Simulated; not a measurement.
# TaN (septet): wB97M-V, B2PLYP, RPA-PBE over vertical spin and charge gaps, def2-SVP

Aim: run TaN (septet) with these functionals over vertical spin and charge gaps, and hold them against the top wave-function level at the same points.

Program: an electronic-structure code, Gaussian basis. Level of theory: def2-SVP, all electrons in the functionals, frozen cores in the correlation of double hybrids and RPA. These are calculated values, not measurements.

Plan: wB97M-V, B2PLYP, RPA-PBE, at charge 0, septet; charge 0, quintet; charge 0, nonet; charge 1, sextet; charge 1, octet.

18 further runs of the same task are left out: 7 for a known fault of the program, 5 that didn't finish, 6 set aside as unsound or not needed.

## (1) The system

The geometry is a PBE0/def2-TZVP stationary point (not a proven minimum). No spin-orbit coupling is included. Elements past krypton take def2 core potentials.

2 atoms, charge 0, spin multiplicity 7.

Atoms are counted from 1 here; the program's logs count them from 0.

Bond lengths: Ta1–N2 2.115 Å.

As a file:

```
atom   x (Å)   y (Å)   z (Å)
 Ta1  0.0000  0.0000  0.0000
  N2  0.0000  0.0000  2.1154
```

No dispersion term is added; wB97M-V holds VV10 nonlocal correlation.

The geometry shown and the zero of energy belong to the point charge 0, septet. The yardstick, UCCSD(T), and other wave-function levels (R restricted, U unrestricted, valence and pair active spaces) come from earlier runs.

## (2) wB97M-V, charge 0, septet

Contents of in.yaml:

```yaml
crystal:
  periodic: [false, false, false]
  atoms:
    - {symbol: Ta, position_ang: [0.000000, 0.000000, 0.000000]}
    - {symbol: N, position_ang: [0.000000, 0.000000, 2.115400]}
basis:
  gaussian: {orbitals: def2-SVP}
magnetization: {spin_polarized: true, initial_magnetization: 6}
hamiltonian: {xc: {name: wB97M-V}}
output: {orbitals: {seedname: orbitals}}
```

Launch:

```bash
$ dft run in.yaml --threads 1 --pin off --events-out ev --progress --plain --max-ram 2393MiB
```

What it wrote (excerpt; [...] marks lines left out):

```text
Functional definition: wB97M-V
  name "wB97M-V"
  cite "Mardirossian & Head-Gordon, J. Chem. Phys. 144, 214110 (2016) doi:10.1063/1.4952647"
  cite "Becke, J. Chem. Phys. 107, 8554 (1997) doi:10.1063/1.475007"
  cite "Vydrov & Van Voorhis, J. Chem. Phys. 133, 244103 (2010) doi:10.1063/1.3521275"
  # Of w^i u^j: cxij and so on, Table III.
[...]
  gx(w, u) = 1 - cx + cx01*u + cx10*w
  gss(w, u) = css00 + css04*u^4 + css10*w + css20*w^2 + css43*w^4*u^3
  gos(w, u) = cos00 + cos10*w + (cos20 + cos21*u)*w^2 + (cos60 + cos61*u)*w^6
[...]
      + integral(e_c_pw_mod_opposite_spin*gos(b97_w_opposite, b97_u_opposite)) + vv10(b, c)
457 factors; integrals over basis functions are off by at most 1.1e-3 eV
110 factors; integrals over basis functions are off by at most 1.7e-4 eV
[...]
mean field -3029.23056352 eV, -111.3221699231 hartree, gradient 2.3e-5 eV, S^2 12.004188; 3 other end points of the search recorded, 0 dependent functions left out
reference -3029.23060039 eV, -111.3221712780 hartree; 13, 7 occupied and 33, 39 virtual orbitals, 457 factors
Total energy: -3029.23060039 eV, -111.3221712780 hartree
```

It took 14 s on 1 thread of Arm Neoverse V2, shared host.

From the report: ⟨S²⟩ of the determinant 12.004 (pure septet: 12.00).

## (3) wB97M-V, charge 0, quintet

Edit in.yaml of step 2 so:

```diff
@@ -7,3 +7,3 @@
   gaussian: {orbitals: def2-SVP}
-magnetization: {spin_polarized: true, initial_magnetization: 6}
+magnetization: {spin_polarized: true, initial_magnetization: 4}
 hamiltonian: {xc: {name: wB97M-V}}
```

Same command.

What it wrote (excerpt; [...] marks lines left out):

```text
Functional definition: wB97M-V
  name "wB97M-V"
  cite "Mardirossian & Head-Gordon, J. Chem. Phys. 144, 214110 (2016) doi:10.1063/1.4952647"
  cite "Becke, J. Chem. Phys. 107, 8554 (1997) doi:10.1063/1.475007"
  cite "Vydrov & Van Voorhis, J. Chem. Phys. 133, 244103 (2010) doi:10.1063/1.3521275"
  # Of w^i u^j: cxij and so on, Table III.
[...]
  gx(w, u) = 1 - cx + cx01*u + cx10*w
  gss(w, u) = css00 + css04*u^4 + css10*w + css20*w^2 + css43*w^4*u^3
  gos(w, u) = cos00 + cos10*w + (cos20 + cos21*u)*w^2 + (cos60 + cos61*u)*w^6
[...]
      + integral(e_c_pw_mod_opposite_spin*gos(b97_w_opposite, b97_u_opposite)) + vv10(b, c)
457 factors; integrals over basis functions are off by at most 1.1e-3 eV
110 factors; integrals over basis functions are off by at most 1.7e-4 eV
[...]
mean field -3030.22012399 eV, -111.3585355996 hartree, gradient 2.1e-5 eV, S^2 6.016830; 4 other end points of the search recorded, 0 dependent functions left out
reference -3030.22016162 eV, -111.3585369826 hartree; 12, 8 occupied and 34, 38 virtual orbitals, 457 factors
Total energy: -3030.22016162 eV, -111.3585369826 hartree
```

It took 17 s on 1 thread of Arm Neoverse V2, shared host.

From the report: ⟨S²⟩ of the determinant 6.017 (pure quintet: 6.00).

From charge 0, septet: -95.5 kJ/mol.

## (4) wB97M-V, charge 0, nonet

Contents of in.yaml:

```yaml
crystal:
  periodic: [false, false, false]
  atoms:
    - {symbol: Ta, position_ang: [0.000000, 0.000000, 0.000000]}
    - {symbol: N, position_ang: [0.000000, 0.000000, 2.115400]}
basis:
  gaussian: {orbitals: def2-SVP}
magnetization: {spin_polarized: true, initial_magnetization: 8}
hamiltonian: {xc: {name: wB97M-V}}
output: {forces: true, orbitals: {seedname: orbitals}}
```

The command is unchanged.

What it wrote (excerpt; [...] marks lines left out):

```text
Functional definition: wB97M-V
  name "wB97M-V"
  cite "Mardirossian & Head-Gordon, J. Chem. Phys. 144, 214110 (2016) doi:10.1063/1.4952647"
  cite "Becke, J. Chem. Phys. 107, 8554 (1997) doi:10.1063/1.475007"
  cite "Vydrov & Van Voorhis, J. Chem. Phys. 133, 244103 (2010) doi:10.1063/1.3521275"
  # Of w^i u^j: cxij and so on, Table III.
[...]
  gx(w, u) = 1 - cx + cx01*u + cx10*w
  gss(w, u) = css00 + css04*u^4 + css10*w + css20*w^2 + css43*w^4*u^3
  gos(w, u) = cos00 + cos10*w + (cos20 + cos21*u)*w^2 + (cos60 + cos61*u)*w^6
[...]
      + integral(e_c_pw_mod_opposite_spin*gos(b97_w_opposite, b97_u_opposite)) + vv10(b, c)
457 factors; integrals over basis functions are off by at most 1.1e-3 eV
110 factors; integrals over basis functions are off by at most 1.7e-4 eV
[...]
mean field -3025.73621854 eV, -111.1937551135 hartree, gradient 3.7e-5 eV, S^2 20.004439; 2 other end points of the search recorded, 0 dependent functions left out
[...]
reference -3025.73625667 eV, -111.1937565149 hartree; 14, 6 occupied and 32, 40 virtual orbitals, 457 factors
Total energy: -3025.73625667 eV, -111.1937565149 hartree
Atom 0 at     0.000000     0.000000     0.000000 Å, force    -0.000000    -0.000000    -4.812403 eV/Å
Atom 1 at     0.000000     0.000000     2.115400 Å, force     0.000000     0.000000     4.812403 eV/Å
Dipole moment:     0.000000    -0.000000     0.601298 e Å
```

Run time: 13 s. Hardware: 1 thread of Arm Neoverse V2, shared host.

From the report: ⟨S²⟩ of the determinant 20.004 (pure nonet: 20.00).

From charge 0, septet: +337.2 kJ/mol.

## (5) wB97M-V, charge 1, sextet

Edit in.yaml of step 4 so:

```diff
@@ -7,3 +7,4 @@
   gaussian: {orbitals: def2-SVP}
-magnetization: {spin_polarized: true, initial_magnetization: 8}
+total_charge: 1
+magnetization: {spin_polarized: true, initial_magnetization: 5}
 hamiltonian: {xc: {name: wB97M-V}}
```

Launched as before.

What it wrote (excerpt; [...] marks lines left out):

```text
Functional definition: wB97M-V
  name "wB97M-V"
  cite "Mardirossian & Head-Gordon, J. Chem. Phys. 144, 214110 (2016) doi:10.1063/1.4952647"
  cite "Becke, J. Chem. Phys. 107, 8554 (1997) doi:10.1063/1.475007"
  cite "Vydrov & Van Voorhis, J. Chem. Phys. 133, 244103 (2010) doi:10.1063/1.3521275"
  # Of w^i u^j: cxij and so on, Table III.
[...]
  gx(w, u) = 1 - cx + cx01*u + cx10*w
  gss(w, u) = css00 + css04*u^4 + css10*w + css20*w^2 + css43*w^4*u^3
  gos(w, u) = cos00 + cos10*w + (cos20 + cos21*u)*w^2 + (cos60 + cos61*u)*w^6
[...]
      + integral(e_c_pw_mod_opposite_spin*gos(b97_w_opposite, b97_u_opposite)) + vv10(b, c)
457 factors; integrals over basis functions are off by at most 1.1e-3 eV
110 factors; integrals over basis functions are off by at most 1.7e-4 eV
[...]
mean field -3022.47464265 eV, -111.0738944106 hartree, gradient 6.6e-6 eV, S^2 8.757067; 2 other end points of the search recorded, 0 dependent functions left out
[...]
reference -3022.47468499 eV, -111.0738959664 hartree; 12, 7 occupied and 34, 39 virtual orbitals, 457 factors
Total energy: -3022.47468499 eV, -111.0738959664 hartree
Atom 0 at     0.000000     0.000000     0.000000 Å, force     0.000000    -0.000000     2.104181 eV/Å
Atom 1 at     0.000000     0.000000     2.115400 Å, force     0.000000     0.000000    -2.104181 eV/Å
Dipole moment:     0.000000     0.000000    -0.736370 e Å
```

Wall time 16 s (1 thread of Arm Neoverse V2, shared host).

From the report: ⟨S²⟩ of the determinant 8.757 (pure sextet: 8.75).

From charge 0, septet: +651.8 kJ/mol.

## (6) wB97M-V, charge 1, octet

Edit in.yaml of step 5 so:

```diff
@@ -8,3 +8,3 @@
 total_charge: 1
-magnetization: {spin_polarized: true, initial_magnetization: 5}
+magnetization: {spin_polarized: true, initial_magnetization: 7}
 hamiltonian: {xc: {name: wB97M-V}}
```

The command is unchanged.

What it wrote (excerpt; [...] marks lines left out):

```text
Functional definition: wB97M-V
  name "wB97M-V"
  cite "Mardirossian & Head-Gordon, J. Chem. Phys. 144, 214110 (2016) doi:10.1063/1.4952647"
  cite "Becke, J. Chem. Phys. 107, 8554 (1997) doi:10.1063/1.475007"
  cite "Vydrov & Van Voorhis, J. Chem. Phys. 133, 244103 (2010) doi:10.1063/1.3521275"
  # Of w^i u^j: cxij and so on, Table III.
[...]
  gx(w, u) = 1 - cx + cx01*u + cx10*w
  gss(w, u) = css00 + css04*u^4 + css10*w + css20*w^2 + css43*w^4*u^3
  gos(w, u) = cos00 + cos10*w + (cos20 + cos21*u)*w^2 + (cos60 + cos61*u)*w^6
[...]
      + integral(e_c_pw_mod_opposite_spin*gos(b97_w_opposite, b97_u_opposite)) + vv10(b, c)
457 factors; integrals over basis functions are off by at most 1.1e-3 eV
110 factors; integrals over basis functions are off by at most 1.7e-4 eV
[...]
mean field -3019.97843296 eV, -110.9821603962 hartree, gradient 1.8e-7 eV, S^2 15.753697; 3 other end points of the search recorded, 0 dependent functions left out
[...]
reference -3019.97847349 eV, -110.9821618859 hartree; 13, 6 occupied and 33, 40 virtual orbitals, 457 factors
Total energy: -3019.97847349 eV, -110.9821618859 hartree
Atom 0 at     0.000000     0.000000     0.000000 Å, force    -0.000000    -0.000000    -4.468333 eV/Å
Atom 1 at     0.000000     0.000000     2.115400 Å, force     0.000000     0.000000     4.468333 eV/Å
Dipole moment:     0.000000     0.000000     0.308408 e Å
```

It took 31 s on 1 thread of Arm Neoverse V2, shared host.

From the report: ⟨S²⟩ of the determinant 15.754 (pure octet: 15.75).

From charge 0, septet: +892.7 kJ/mol.

## (7) B2PLYP, charge 0, septet

Contents of in.yaml:

```yaml
crystal:
  periodic: [false, false, false]
  atoms:
    - {symbol: Ta, position_ang: [0.000000, 0.000000, 0.000000]}
    - {symbol: N, position_ang: [0.000000, 0.000000, 2.115400]}
basis:
  gaussian: {orbitals: def2-SVP}
magnetization: {spin_polarized: true, initial_magnetization: 6}
hamiltonian: {xc: {name: B2PLYP}}
correlation: {electrons: outside_noble_gas}
```

Launched as before.

What it wrote (excerpt; [...] marks lines left out):

```text
Functional definition: B2PLYP
  name "B2PLYP"
  cite "Grimme, J. Chem. Phys. 124, 034108 (2006) doi:10.1063/1.2148954"
  cite "Becke, Phys. Rev. A 38, 3098 (1988) doi:10.1103/PhysRevA.38.3098"
  cite "Lee, Yang & Parr, Phys. Rev. B 37, 785 (1988) doi:10.1103/PhysRevB.37.785"
[...]
457 factors; integrals over basis functions are off by at most 1.1e-3 eV
[...]
mean field -3024.09315149 eV, -111.1333735133 hartree, gradient 7.4e-6 eV, S^2 12.006426; 6 other end points of the search recorded, 0 dependent functions left out
5 core orbitals not correlated: weight in the atoms' cores, before any rotation towards them, 0.997 or more for the frozen orbitals, at most 0.002 for the correlated occupied ones
reference -3024.09326622 eV, -111.1333777297 hartree; 8, 2 occupied and 33, 39 virtual orbitals, 457 factors
second order -5.10162388 eV of doubles, -0.00000000 eV of singles
Total energy: -3025.47070467 eV, -111.1839976590 hartree
```

Run time: 5 s. Hardware: 1 thread of Arm Neoverse V2, shared host.

From the report: ⟨S²⟩ of the determinant 12.006 (pure septet: 12.00).

## (8) B2PLYP, charge 0, quintet

Edit in.yaml of step 7 so:

```diff
@@ -7,3 +7,3 @@
   gaussian: {orbitals: def2-SVP}
-magnetization: {spin_polarized: true, initial_magnetization: 6}
+magnetization: {spin_polarized: true, initial_magnetization: 4}
 hamiltonian: {xc: {name: B2PLYP}}
```

The command is unchanged.

What it wrote (excerpt; [...] marks lines left out):

```text
Functional definition: B2PLYP
  name "B2PLYP"
  cite "Grimme, J. Chem. Phys. 124, 034108 (2006) doi:10.1063/1.2148954"
  cite "Becke, Phys. Rev. A 38, 3098 (1988) doi:10.1103/PhysRevA.38.3098"
  cite "Lee, Yang & Parr, Phys. Rev. B 37, 785 (1988) doi:10.1103/PhysRevB.37.785"
[...]
457 factors; integrals over basis functions are off by at most 1.1e-3 eV
[...]
mean field -3024.62592324 eV, -111.1529525138 hartree, gradient 2.5e-6 eV, S^2 6.417118; 11 other end points of the search recorded, 0 dependent functions left out
5 core orbitals not correlated: weight in the atoms' cores, before any rotation towards them, 0.998 or more for the frozen orbitals, at most 0.001 for the correlated occupied ones
reference -3024.62603621 eV, -111.1529566654 hartree; 7, 3 occupied and 34, 38 virtual orbitals, 457 factors
second order -7.72133315 eV of doubles, -0.00000000 eV of singles
Total energy: -3026.71079616 eV, -111.2295701805 hartree
```

Run time: 16 s. Hardware: 1 thread of Arm Neoverse V2, shared host.

From the report: ⟨S²⟩ of the determinant 6.417 (pure quintet: 6.00).

From charge 0, septet: -119.7 kJ/mol.

[end of part 1 of 2]
